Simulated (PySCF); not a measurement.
# From one method to the next for AtC

Starting from one script, swap the method and compare what comes out for AtC.

Computed with PySCF 2.14.0. Level: each script names its method and basis.

2 further runs of the same task are left out: 2 that didn't finish.

**1. Where the work starts**

AtC: 2 atoms, charge 0, spin multiplicity 2.

Bond lengths: At1–C2 2.242 Å.

**2. Base script**

input.py

```python
from pyscf import gto, scf

mol = gto.M(
    atom='At 0 0 0; C 0 0 2.242',
    basis='def2-svp',
    ecp={'At': 'def2-svp'},
    charge=0,
    spin=1,
    verbose=4,
)
mf = scf.UHF(mol)
mf.kernel()
mf.dip_moment()
print('orbital energies (hartree):', [e[max(0, n-3):n+3].round(4) for e, n in zip(mf.mo_energy, mol.nelec)])
```

Run with:

```bash
$ python input.py
```

The program printed:

```text
PySCF version 2.14.0

[INPUT] verbose = 4
[INPUT] num. atoms = 2
[INPUT] num. electrons = 31
[INPUT] charge = 0
[INPUT] spin (= nelec alpha-beta = 2S) = 1
[INPUT] symmetry False subgroup None
[INPUT] Mole.unit = angstrom
[INPUT] Symbol           X                Y                Z      unit          X                Y                Z       unit  Magmom
[INPUT]  1 At     0.000000000000   0.000000000000   0.000000000000 AA    0.000000000000   0.000000000000   0.000000000000 Bohr   0.0
[INPUT]  2 C      0.000000000000   0.000000000000   2.242000000000 AA    0.000000000000   0.000000000000   4.236765971275 Bohr   0.0

nuclear repulsion = 35.4043629072257
number of shells = 16
number of NR pGTOs = 85
number of NR cGTOs = 40
basis = def2-svp
ecp = {'At': 'def2-svp'}

******** <class 'pyscf.scf.uhf.UHF'> ********
method = UHF
initial guess = minao
damping factor = 0
level_shift factor = 0
DIIS = <class 'pyscf.scf.diis.CDIIS'>
diis_start_cycle = 1
diis_space = 8
diis_damp = 0
SCF conv_tol = 1e-09
SCF conv_tol_grad = None
SCF max_cycles = 50
direct_scf = True
direct_scf_tol = 1e-13
number electrons alpha = 16  beta = 15
Set gradient conv threshold to 3.16228e-05
init E= -265.937304755752

[... the frontier-level lines of each cycle are left out ...]

cycle= 1 E= -297.825364339563  delta_E= -31.9  |g|=  1.4  |ddm|= 8.41
cycle= 2 E= -296.191265002392  delta_E= 1.63  |g|= 1.91  |ddm|= 4.19
cycle= 3 E= -298.844759945781  delta_E= -2.65  |g|= 0.417  |ddm|=  2.4
cycle= 4 E= -299.002318598668  delta_E= -0.158  |g|= 0.0783  |ddm|= 0.71
cycle= 5 E= -299.011763985762  delta_E= -0.00945  |g|= 0.0339  |ddm|= 0.179
cycle= 6 E= -299.014561261051  delta_E= -0.0028  |g|= 0.015  |ddm|= 0.0946
cycle= 7 E= -299.015457311765  delta_E= -0.000896  |g|= 0.00668  |ddm|= 0.0634
cycle= 8 E= -299.015668697868  delta_E= -0.000211  |g|= 0.00368  |ddm|= 0.0342
cycle= 9 E= -299.015748478849  delta_E= -7.98e-05  |g|= 0.00297  |ddm|= 0.0211
cycle= 10 E= -299.015850939611  delta_E= -0.000102  |g|= 0.00213  |ddm|= 0.0361
cycle= 11 E= -299.015935609502  delta_E= -8.47e-05  |g|= 0.000814  |ddm|= 0.058
cycle= 12 E= -299.015941577301  delta_E= -5.97e-06  |g|= 0.000278  |ddm|= 0.0143
cycle= 13 E= -299.015942085821  delta_E= -5.09e-07  |g|= 0.000101  |ddm|= 0.00384
cycle= 14 E= -299.015942148427  delta_E= -6.26e-08  |g|= 4.73e-05  |ddm|= 0.00108
cycle= 15 E= -299.015942162249  delta_E= -1.38e-08  |g|= 1.74e-05  |ddm|= 0.000299
cycle= 16 E= -299.015942164089  delta_E= -1.84e-09  |g|= 7.32e-06  |ddm|= 0.00017
cycle= 17 E= -299.015942164338  delta_E= -2.48e-10  |g|= 2.8e-06  |ddm|= 3.88e-05
Extra cycle  E= -299.015942164354  delta_E= -1.67e-11  |g|= 1.74e-06  |ddm|= 5.9e-06
converged SCF energy = -299.015942164354  <S^2> = 0.79352037  2S+1 = 2.0430569
Dipole moment(X, Y, Z, Debye):  0.00000, -0.00000, -0.94497
orbital energies (hartree): [array([-0.4274, -0.3781, -0.3496,  0.0111,  0.0667,  0.3999]), array([-0.3912, -0.3829, -0.375 ,  0.0415,  0.0961,  0.1021])]
```

It took 1.1 s on 1 thread, shared host.

In short: E(SCF) = -299.015942 Eh, ⟨S²⟩ = 0.794, μ = 0.94 D.

The bond length is a typed value, not an optimised one.

**3. Population analysis**

Edit 1 changes step after the SCF: none → analyze.

Changes to input.py since step 2:

```diff
@@ -12,2 +12,3 @@
 mf.kernel()
+mf.mulliken_pop()
 mf.dip_moment()
```

Run with:

```bash
$ python input.py
```

The program printed:

```text
[... 36 set-up lines left out, the same as in an earlier log ...]
init E= -265.937304755752

[... the frontier-level lines of each cycle are left out ...]

cycle= 1 E= -297.825364339563  delta_E= -31.9  |g|=  1.4  |ddm|= 8.41
cycle= 2 E= -296.191265002392  delta_E= 1.63  |g|= 1.91  |ddm|= 4.19
cycle= 3 E= -298.844759945781  delta_E= -2.65  |g|= 0.417  |ddm|=  2.4
cycle= 4 E= -299.002318598668  delta_E= -0.158  |g|= 0.0783  |ddm|= 0.71
cycle= 5 E= -299.011763985762  delta_E= -0.00945  |g|= 0.0339  |ddm|= 0.179
cycle= 6 E= -299.014561261051  delta_E= -0.0028  |g|= 0.015  |ddm|= 0.0946
cycle= 7 E= -299.015457311765  delta_E= -0.000896  |g|= 0.00668  |ddm|= 0.0634
cycle= 8 E= -299.015668697868  delta_E= -0.000211  |g|= 0.00368  |ddm|= 0.0342
cycle= 9 E= -299.015748478849  delta_E= -7.98e-05  |g|= 0.00297  |ddm|= 0.0211
cycle= 10 E= -299.015850939611  delta_E= -0.000102  |g|= 0.00213  |ddm|= 0.0361
cycle= 11 E= -299.015935609502  delta_E= -8.47e-05  |g|= 0.000814  |ddm|= 0.058
cycle= 12 E= -299.015941577301  delta_E= -5.97e-06  |g|= 0.000278  |ddm|= 0.0143
cycle= 13 E= -299.015942085821  delta_E= -5.09e-07  |g|= 0.000101  |ddm|= 0.00384
cycle= 14 E= -299.015942148427  delta_E= -6.26e-08  |g|= 4.73e-05  |ddm|= 0.00108
cycle= 15 E= -299.015942162249  delta_E= -1.38e-08  |g|= 1.74e-05  |ddm|= 0.000299
cycle= 16 E= -299.015942164089  delta_E= -1.84e-09  |g|= 7.32e-06  |ddm|= 0.00017
cycle= 17 E= -299.015942164338  delta_E= -2.48e-10  |g|= 2.8e-06  |ddm|= 3.88e-05
Extra cycle  E= -299.015942164354  delta_E= -1.67e-11  |g|= 1.74e-06  |ddm|= 5.9e-06
converged SCF energy = -299.015942164354  <S^2> = 0.79352037  2S+1 = 2.0430569
 ** Mulliken pop       alpha | beta **
pop of  0 At 5s        1.42081 | 1.42072
pop of  0 At 6s       -0.38331 | -0.38342
pop of  0 At 7s        0.61929 | 0.61488
pop of  0 At 8s        0.32977 | 0.33825
pop of  0 At 5px       0.52483 | 0.52630
pop of  0 At 5py       0.52779 | 0.52689
pop of  0 At 5pz       0.53928 | 0.53190
pop of  0 At 6px       0.48631 | 0.48425
pop of  0 At 6py       0.48220 | 0.48338
pop of  0 At 6pz       0.46587 | 0.47605
pop of  0 At 7px       0.48289 | 0.46383
pop of  0 At 7py       0.44212 | 0.45577
pop of  0 At 7pz       0.28812 | 0.39504
pop of  0 At 8px       0.49789 | 0.49179
pop of  0 At 8py       0.47978 | 0.48490
pop of  0 At 8pz       0.18381 | 0.28107
pop of  0 At 5dxy      0.98213 | 0.98210
pop of  0 At 5dyz      0.98255 | 0.98141
pop of  0 At 5dz^2     0.98284 | 0.98124
pop of  0 At 5dxz      0.98302 | 0.98158
pop of  0 At 5dx2-y2    0.98213 | 0.98210
pop of  0 At 6dxy      0.01788 | 0.01790
pop of  0 At 6dyz      0.02053 | 0.02024
pop of  0 At 6dz^2     0.03603 | 0.03267
pop of  0 At 6dxz      0.02469 | 0.01959
pop of  0 At 6dx2-y2    0.01788 | 0.01790
pop of  1 C 1s        0.99687 | 0.99702
pop of  1 C 2s        0.64207 | 0.58516
pop of  1 C 3s        0.33547 | 0.36732
pop of  1 C 2px       0.56910 | 0.01175
pop of  1 C 2py       0.10355 | 0.01758
pop of  1 C 2pz       0.33272 | 0.20635
pop of  1 C 3px       0.31015 | 0.02016
pop of  1 C 3py       0.08058 | 0.02897
pop of  1 C 3pz       0.20621 | 0.15211
pop of  1 C 3dxy      0.00022 | 0.00017
pop of  1 C 3dyz      0.00107 | 0.00086
pop of  1 C 3dz^2     0.00361 | 0.00326
pop of  1 C 3dxz      0.00095 | 0.00075
pop of  1 C 3dx2-y2    0.00030 | 0.00023
In total            16.00000 | 15.00000
 ** Mulliken atomic charges   ( Nelec_alpha | Nelec_beta ) **
charge of  0At =     -0.02545  (    12.41713     12.60831 )
charge of  1C =      0.02545  (     3.58287      2.39169 )
Dipole moment(X, Y, Z, Debye):  0.00000, -0.00000, -0.94497
orbital energies (hartree): [array([-0.4274, -0.3781, -0.3496,  0.0111,  0.0667,  0.3999]), array([-0.3912, -0.3829, -0.375 ,  0.0415,  0.0961,  0.1021])]
```

Run time: 1.2 s. Hardware: 1 thread, shared host.

Result: E(SCF) = -299.015942 Eh (no change), ⟨S²⟩ = 0.794, μ = 0.94 D.

**4. O3lyp (UKS)**

Edit 2 changes functional: none (Hartree–Fock) → o3lyp; SCF type: UHF → UKS; step after the SCF: none → analyze.

Changes to input.py since step 2:

```diff
@@ -1,2 +1,2 @@
-from pyscf import gto, scf
+from pyscf import gto, dft
 
@@ -10,4 +10,5 @@
 )
-mf = scf.UHF(mol)
+mf = dft.UKS(mol, xc='o3lyp')
 mf.kernel()
+mf.mulliken_pop()
 mf.dip_moment()
```

Run with:

```bash
$ python input.py
```

The program printed:

```text
[... 20 set-up lines left out, the same as in an earlier log ...]
******** <class 'pyscf.dft.uks.UKS'> ********
method = UKS
[... 13 set-up lines left out, the same as in an earlier log ...]
XC library pyscf.dft.libxc version 7.0.0
    S. Lehtola, C. Steigemann, M. J.T. Oliveira, and M. A.L. Marques.,  SoftwareX 7, 1–5 (2018)
XC functionals = o3lyp
    W.-M. Hoe, A. J. Cohen, and N. C. Handy.,  Chem. Phys. Lett. 341, 319–328 (2001)
    A. J. Cohen and N. C. Handy.,  Mol. Phys. 99, 607 (2001)
radial grids:
    Treutler-Ahlrichs [JCP 102, 346 (1995); DOI:10.1063/1.469408] (M4) radial grids
[... 1 set-up line left out, the same as in an earlier log ...]
becke partition: Becke, JCP 88, 2547 (1988); DOI:10.1063/1.454033
pruning grids: <function nwchem_prune>
grids dens level: 3
symmetrized grids: False
atomic radii adjust function: <function treutler_atomic_radii_adjust>
small_rho_cutoff = 0
[... 1 set-up line left out, the same as in an earlier log ...]
tot grids = 38128
init E= -268.513250486637

[... the frontier-level lines of each cycle are left out ...]

cycle= 1 E= -298.735809214781  delta_E= -30.2  |g|= 1.75  |ddm|= 8.93
cycle= 2 E= -292.710790202761  delta_E= 6.03  |g|= 2.89  |ddm|= 7.23
cycle= 3 E= -300.049943129596  delta_E= -7.34  |g|= 0.738  |ddm|= 5.39
cycle= 4 E= -298.440916588147  delta_E= 1.61  |g|=  1.7  |ddm|= 2.68
cycle= 5 E= -299.959183231832  delta_E= -1.52  |g|=    1  |ddm|= 0.764
cycle= 6 E= -300.482629680274  delta_E= -0.523  |g|= 0.437  |ddm|= 0.526
cycle= 7 E= -300.617309091039  delta_E= -0.135  |g|= 0.0326  |ddm|= 0.429
cycle= 8 E= -300.618143612401  delta_E= -0.000835  |g|= 0.0154  |ddm|= 0.0754
cycle= 9 E= -300.618351013026  delta_E= -0.000207  |g|= 0.00302  |ddm|= 0.0216
cycle= 10 E= -300.618363050759  delta_E= -1.2e-05  |g|= 0.000485  |ddm|= 0.00708
cycle= 11 E= -300.618364413662  delta_E= -1.36e-06  |g|= 0.000206  |ddm|= 0.00349
cycle= 12 E= -300.618364645161  delta_E= -2.31e-07  |g|= 7.35e-05  |ddm|= 0.00155
cycle= 13 E= -300.618364672988  delta_E= -2.78e-08  |g|= 1.91e-05  |ddm|= 0.000609
cycle= 14 E= -300.618364674733  delta_E= -1.74e-09  |g|= 7.75e-06  |ddm|= 0.000154
cycle= 15 E= -300.618364674871  delta_E= -1.38e-10  |g|= 1.62e-06  |ddm|= 4.09e-05
Extra cycle  E= -300.618364674863  delta_E= 8.3e-12  |g|= 4.01e-06  |ddm|= 8.16e-06
converged SCF energy = -300.618364674863  <S^2> = 0.76839767  2S+1 = 2.0183138
 ** Mulliken pop       alpha | beta **
pop of  0 At 5s        1.42677 | 1.42677
pop of  0 At 6s       -0.38125 | -0.38125
pop of  0 At 7s        0.69547 | 0.69486
pop of  0 At 8s        0.24820 | 0.25181
pop of  0 At 5px       0.53154 | 0.52943
pop of  0 At 5py       0.52614 | 0.52857
pop of  0 At 5pz       0.53657 | 0.53410
pop of  0 At 6px       0.47936 | 0.48208
pop of  0 At 6py       0.48645 | 0.48328
pop of  0 At 6pz       0.47259 | 0.47578
pop of  0 At 7px       0.41983 | 0.45086
pop of  0 At 7py       0.49410 | 0.46204
pop of  0 At 7pz       0.35753 | 0.39307
pop of  0 At 8px       0.40806 | 0.43452
pop of  0 At 8py       0.46590 | 0.44939
pop of  0 At 8pz       0.22181 | 0.25389
pop of  0 At 5dxy      0.98047 | 0.98045
pop of  0 At 5dyz      0.98056 | 0.97987
pop of  0 At 5dz^2     0.97951 | 0.97924
pop of  0 At 5dxz      0.98010 | 0.97965
pop of  0 At 5dx2-y2    0.98047 | 0.98045
pop of  0 At 6dxy      0.01953 | 0.01956
pop of  0 At 6dyz      0.03409 | 0.02163
pop of  0 At 6dz^2     0.03348 | 0.03523
pop of  0 At 6dxz      0.02512 | 0.02228
pop of  0 At 6dx2-y2    0.01953 | 0.01956
pop of  1 C 1s        0.99591 | 0.99593
pop of  1 C 2s        0.64077 | 0.60224
pop of  1 C 3s        0.34798 | 0.37205
pop of  1 C 2px       0.17389 | 0.04923
pop of  1 C 2py       0.53846 | 0.03524
pop of  1 C 2pz       0.27559 | 0.22951
pop of  1 C 3px       0.12853 | 0.05112
pop of  1 C 3py       0.32596 | 0.03920
pop of  1 C 3pz       0.14642 | 0.13413
pop of  1 C 3dxy      0.00002 | 0.00011
pop of  1 C 3dyz      0.00091 | 0.00078
pop of  1 C 3dz^2     0.00260 | 0.00239
pop of  1 C 3dxz      0.00100 | 0.00084
pop of  1 C 3dx2-y2    0.00002 | 0.00011
In total            16.00000 | 15.00000
 ** Mulliken atomic charges   ( Nelec_alpha | Nelec_beta ) **
charge of  0At =      0.09094  (    12.42194     12.48712 )
charge of  1C =     -0.09094  (     3.57806      2.51288 )
Dipole moment(X, Y, Z, Debye): -0.00000, -0.00000, -1.78181
orbital energies (hartree): [array([-0.2901, -0.2824, -0.2079, -0.1552, -0.0607,  0.2282]), array([-0.2818, -0.2787, -0.2685, -0.1278, -0.0875, -0.0429])]
```

Run time: 3.9 s. Hardware: 1 thread, shared host.

This run: E(SCF) = -300.618365 Eh, 15 cycles, ⟨S²⟩ = 0.768, μ = 1.78 D.

**5. Bp86 (UKS)**

Edit 3 changes functional: none (Hartree–Fock) → bp86; SCF type: UHF → UKS; step after the SCF: none → analyze.

Changes to input.py since step 2:

```diff
@@ -1,2 +1,2 @@
-from pyscf import gto, scf
+from pyscf import gto, dft
 
@@ -10,4 +10,5 @@
 )
-mf = scf.UHF(mol)
+mf = dft.UKS(mol, xc='bp86')
 mf.kernel()
+mf.mulliken_pop()
 mf.dip_moment()
```

Run with:

```bash
$ python input.py
```

The program printed:

```text
[... 37 set-up lines left out, the same as in an earlier log ...]
XC functionals = bp86
    A. D. Becke.,  Phys. Rev. A 38, 3098 (1988)
    J. P. Perdew.,  Phys. Rev. B 33, 8822 (1986)
[... 11 set-up lines left out, the same as in an earlier log ...]
init E= -268.604097740812

[... the frontier-level lines of each cycle are left out ...]

cycle= 1 E= -298.500791418384  delta_E= -29.9  |g|= 1.84  |ddm|= 9.01
cycle= 2 E= -291.936583024251  delta_E= 6.56  |g|= 3.03  |ddm|= 7.57
cycle= 3 E= -299.901071556829  delta_E= -7.96  |g|= 0.791  |ddm|=  5.6
cycle= 4 E= -297.564227055974  delta_E= 2.34  |g|= 1.88  |ddm|= 2.89
cycle= 5 E= -299.447020873542  delta_E= -1.88  |g|= 1.28  |ddm|= 1.48
cycle= 6 E= -299.835026761531  delta_E= -0.388  |g|= 1.05  |ddm|= 0.246
cycle= 7 E= -300.465080137083  delta_E= -0.63  |g|= 0.314  |ddm|= 0.647
cycle= 8 E= -300.531945552726  delta_E= -0.0669  |g|= 0.0903  |ddm|= 0.476
cycle= 9 E= -300.539165684378  delta_E= -0.00722  |g|= 0.00576  |ddm|= 0.126
cycle= 10 E= -300.539197801999  delta_E= -3.21e-05  |g|= 0.00146  |ddm|= 0.0127
cycle= 11 E= -300.539200527261  delta_E= -2.73e-06  |g|= 0.000585  |ddm|= 0.00393
cycle= 12 E= -300.539201318736  delta_E= -7.91e-07  |g|= 0.000203  |ddm|= 0.00265
cycle= 13 E= -300.539201417226  delta_E= -9.85e-08  |g|= 3.22e-05  |ddm|= 0.00111
cycle= 14 E= -300.539201418328  delta_E= -1.1e-09  |g|= 1.94e-05  |ddm|= 0.00012
cycle= 15 E= -300.53920141868  delta_E= -3.52e-10  |g|= 2.44e-06  |ddm|= 3.35e-05
Extra cycle  E= -300.539201418605  delta_E= 7.53e-11  |g|= 1.03e-05  |ddm|= 2.11e-05
converged SCF energy = -300.539201418605  <S^2> = 0.75969988  2S+1 = 2.0096765
 ** Mulliken pop       alpha | beta **
pop of  0 At 5s        1.42812 | 1.42813
pop of  0 At 6s       -0.38172 | -0.38171
pop of  0 At 7s        0.69858 | 0.69849
pop of  0 At 8s        0.24526 | 0.24825
pop of  0 At 5px       0.52926 | 0.53047
pop of  0 At 5py       0.53074 | 0.53080
pop of  0 At 5pz       0.53663 | 0.53528
pop of  0 At 6px       0.48274 | 0.48117
pop of  0 At 6py       0.48080 | 0.48072
pop of  0 At 6pz       0.47299 | 0.47470
pop of  0 At 7px       0.45526 | 0.44013
pop of  0 At 7py       0.43508 | 0.43574
pop of  0 At 7pz       0.36246 | 0.38225
pop of  0 At 8px       0.45562 | 0.44934
pop of  0 At 8py       0.43801 | 0.44367
pop of  0 At 8pz       0.23656 | 0.25657
pop of  0 At 5dxy      0.97942 | 0.97947
pop of  0 At 5dyz      0.97908 | 0.97868
pop of  0 At 5dz^2     0.97816 | 0.97808
pop of  0 At 5dxz      0.97925 | 0.97875
pop of  0 At 5dx2-y2    0.97941 | 0.97947
pop of  0 At 6dxy      0.02058 | 0.02056
pop of  0 At 6dyz      0.03008 | 0.02315
pop of  0 At 6dz^2     0.03395 | 0.03626
pop of  0 At 6dxz      0.03303 | 0.02295
pop of  0 At 6dx2-y2    0.02059 | 0.02053
pop of  1 C 1s        0.99555 | 0.99557
pop of  1 C 2s        0.62857 | 0.60290
pop of  1 C 3s        0.36307 | 0.37350
pop of  1 C 2px       0.40259 | 0.04823
pop of  1 C 2py       0.30309 | 0.05389
pop of  1 C 2pz       0.26281 | 0.24053
pop of  1 C 3px       0.26007 | 0.04820
pop of  1 C 3py       0.20347 | 0.05256
pop of  1 C 3pz       0.13650 | 0.12855
pop of  1 C 3dxy      0.00002 | 0.00028
pop of  1 C 3dyz      0.00092 | 0.00078
pop of  1 C 3dz^2     0.00247 | 0.00233
pop of  1 C 3dxz      0.00091 | 0.00076
pop of  1 C 3dx2-y2    0.00000 | 0.00001
In total            16.00000 | 15.00000
 ** Mulliken atomic charges   ( Nelec_alpha | Nelec_beta ) **
charge of  0At =      0.10814  (    12.43995     12.45191 )
charge of  1C =     -0.10814  (     3.56005      2.54809 )
Dipole moment(X, Y, Z, Debye):  0.00000,  0.00000, -1.83852
orbital energies (hartree): [array([-0.2779, -0.2758, -0.1895, -0.1782, -0.0838,  0.192 ]), array([-0.2759, -0.2705, -0.2611, -0.1588, -0.1141, -0.072 ])]
```

Wall time 3.8 s (1 thread, shared host).

This run: E(SCF) = -300.539201 Eh, 15 cycles, ⟨S²⟩ = 0.760, μ = 1.84 D.

**6. Frequency run**

Edit 4 changes step after the SCF: none → frequency.

Changes to input.py since step 2:

```diff
@@ -1,2 +1,3 @@
 from pyscf import gto, scf
+from pyscf.hessian import thermo
 
@@ -12,2 +13,4 @@
 mf.kernel()
+hess = mf.Hessian().kernel()
+print('wavenumber (cm^-1) =', thermo.harmonic_analysis(mol, hess)['freq_wavenumber'].round(1))
 mf.dip_moment()
```

Run with:

```bash
$ python input.py
```

The program printed:

```text
[... 36 set-up lines left out, the same as in an earlier log ...]
init E= -265.937304755752

[... the frontier-level lines of each cycle are left out ...]

cycle= 1 E= -297.825364339563  delta_E= -31.9  |g|=  1.4  |ddm|= 8.41
cycle= 2 E= -296.191265002392  delta_E= 1.63  |g|= 1.91  |ddm|= 4.19
cycle= 3 E= -298.844759945781  delta_E= -2.65  |g|= 0.417  |ddm|=  2.4
cycle= 4 E= -299.002318598668  delta_E= -0.158  |g|= 0.0783  |ddm|= 0.71
cycle= 5 E= -299.011763985762  delta_E= -0.00945  |g|= 0.0339  |ddm|= 0.179
cycle= 6 E= -299.014561261051  delta_E= -0.0028  |g|= 0.015  |ddm|= 0.0946
cycle= 7 E= -299.015457311765  delta_E= -0.000896  |g|= 0.00668  |ddm|= 0.0634
cycle= 8 E= -299.015668697868  delta_E= -0.000211  |g|= 0.00368  |ddm|= 0.0342
cycle= 9 E= -299.015748478849  delta_E= -7.98e-05  |g|= 0.00297  |ddm|= 0.0211
cycle= 10 E= -299.015850939611  delta_E= -0.000102  |g|= 0.00213  |ddm|= 0.0361
cycle= 11 E= -299.015935609502  delta_E= -8.47e-05  |g|= 0.000814  |ddm|= 0.058
cycle= 12 E= -299.015941577301  delta_E= -5.97e-06  |g|= 0.000278  |ddm|= 0.0143
cycle= 13 E= -299.015942085821  delta_E= -5.09e-07  |g|= 0.000101  |ddm|= 0.00384
cycle= 14 E= -299.015942148427  delta_E= -6.26e-08  |g|= 4.73e-05  |ddm|= 0.00108
cycle= 15 E= -299.015942162249  delta_E= -1.38e-08  |g|= 1.74e-05  |ddm|= 0.000299
cycle= 16 E= -299.015942164089  delta_E= -1.84e-09  |g|= 7.32e-06  |ddm|= 0.00017
cycle= 17 E= -299.015942164338  delta_E= -2.48e-10  |g|= 2.8e-06  |ddm|= 3.88e-05
Extra cycle  E= -299.015942164354  delta_E= -1.67e-11  |g|= 1.74e-06  |ddm|= 5.9e-06
converged SCF energy = -299.015942164354  <S^2> = 0.79352037  2S+1 = 2.0430569
wavenumber (cm^-1) = [430.6]
Dipole moment(X, Y, Z, Debye):  0.00000, -0.00000, -0.94497
orbital energies (hartree): [array([-0.4274, -0.3781, -0.3496,  0.0111,  0.0667,  0.3999]), array([-0.3912, -0.3829, -0.375 ,  0.0415,  0.0961,  0.1021])]
```

It took 10 s on 1 thread, shared host.

This run: E(SCF) = -299.015942 Eh (no change), ⟨S²⟩ = 0.794, μ = 0.94 D, wavenumbers 431 cm⁻¹.

The bond length is a typed value, not an optimised one, so the wavenumber is not that of the minimum.

(Part 1 of 2 ends here.)
